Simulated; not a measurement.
Program: an electronic-structure code.

Input:

```yaml
accuracy: low
crystal:
  lattice:
    - [8.124832, 0.0, 0.0]
    - [0.0, 8.124832, 0.0]
    - [0.0, 0.0, 8.124832]
  atoms:
    - { symbol: La, position: [-0.08240074, 0.02337458, 0.0305855] }
    - { symbol: La, position: [0.2633599, 0.27739785, 0.2373873] }
    - { symbol: Pt, position: [0.53150809, 0.65292824, 0.60542391] }
    - { symbol: Pt, position: [0.71303689, 0.42425491, 0.3854743] }
    - { symbol: Pt, position: [0.31348632, 0.42596977, 0.61226426] }
    - { symbol: Pt, position: [0.3790972, 0.57989829, 0.35416773] }
    - { symbol: La, position: [0.50300038, 0.51327706, -0.00644556] }
    - { symbol: La, position: [0.72176996, 0.7660314, 0.21339238] }
    - { symbol: Pt, position: [0.1665747, 0.14846245, 0.52879811] }
    - { symbol: Pt, position: [0.16008209, 0.87128256, 0.38612742] }
    - { symbol: Pt, position: [0.82086587, 0.86147297, 0.56628897] }
    - { symbol: Pt, position: [0.86721288, 0.08448174, 0.3705886] }
    - { symbol: La, position: [0.49124493, -0.00524321, 0.41451277] }
    - { symbol: La, position: [0.74952495, 0.27897573, 0.71147398] }
    - { symbol: Pt, position: [0.1191354, 0.66017746, 0.12124538] }
    - { symbol: Pt, position: [0.14028742, 0.33909561, 0.97536371] }
    - { symbol: Pt, position: [0.87447001, 0.38182073, 0.14449059] }
    - { symbol: Pt, position: [0.83113088, 0.66518853, 0.88833135] }
    - { symbol: La, position: [-0.03523524, 0.60524326, 0.47956198] }
    - { symbol: La, position: [0.22116629, 0.75163018, 0.78384997] }
    - { symbol: Pt, position: [0.6351123, 0.24631762, 0.00984606] }
    - { symbol: Pt, position: [0.6416975, 0.89846515, 0.79052596] }
    - { symbol: Pt, position: [0.44287163, 0.8333014, 0.07246962] }
    - { symbol: Pt, position: [0.37827932, 0.12136204, 0.86338234] }
basis:
  ecutwfc: 420.0
kpoints:
  mp_grid: { grid: [2, 2, 2] }
hamiltonian:
  xc: pbe
scf:
  occupations: { method: fermi_dirac, width: 0.3 }
  lower_state_search: "off"
  max_iter: 86
md:
  timestep: 2.25
  n_steps: 25
  ensemble: nvt_langevin
  temperature: 2800.0
  initial_velocities: maxwell_boltzmann
  seed: 761477
  friction: 0.02
  masses: [{ species: La, mass: 0.0 }]
```

Command:

```bash
$ dft run input.yaml --threads 4 --pin off --max-ram 10240MiB --backend cpu --events-out ev --progress --plain --runs-dir out
```

Task: What does the program answer?

Result: The program refused the input.

```
Error: invalid value for `md.masses[].mass`: must be finite and > 0; got 0 u
```

The PBE dynamics run behind this (24 atoms in its input) lasted 0.03 s of wall time on 4 threads of Intel Xeon Platinum 8488C (Sapphire Rapids). The host was shared with other jobs. The program was a development build.
